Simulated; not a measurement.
SrMg3: convergence with ecutrho ratio

The system is SrMg3.

```
CELL_PARAMETERS angstrom
3.56868 0.00000 0.00000
-1.78434 3.09057 0.00000
0.00000 0.00000 10.94239
ATOMIC_POSITIONS crystal
Sr 0.67213 0.33023 0.50066
Mg 0.00359 0.99873 0.77348
Mg 0.00601 0.01661 0.22300
Mg 0.66618 0.32251 0.00117
```

The cell comes from a database or a generator and needn't be the stable form of this composition.

The cell isn't the ideal one: atoms moved at random, drawn with an rms of 0.05 Å.

* Program: an electronic-structure code
* Task: convergence study
* Functional: r2SCAN
* Potentials or basis: NC
* Cutoff: 1143 eV
* Density cutoff: 4572 eV
* k mesh: 6 × 6 × 2
* Occupations: methfessel-paxton, width 0.05 eV
* Spin: no spin polarisation

These are the settings of the first run; the series varies ecutrho ratio, with any setting tied to it.

Hardware: 2 threads of Arm Neoverse V1, on a shared host.

| ecutrho ratio | energy less the tightest run, at zero smearing (meV/atom) | SCF cycles | CPU time (s) | peak memory (GiB) |
| --- | --- | --- | --- | --- |
| 4 | 0.00 | 13 | 120 | 1.3 |
| 5 | 0.00 | 12 | 120 | 1.7 |
| 6 | 0.00 | 13 | 150 | 2.1 |
| 8 | 0.00 | 12 | 170 | 3.3 |
| 10 | 0.00 | 13 | 200 | 4 |
| 12 | 0.00 | 13 | 350 | 4 |

Against the tightest run, the energy stays within 1 meV/atom from 4 on. The tightest run that finished is the yardstick and may itself not be fully converged.
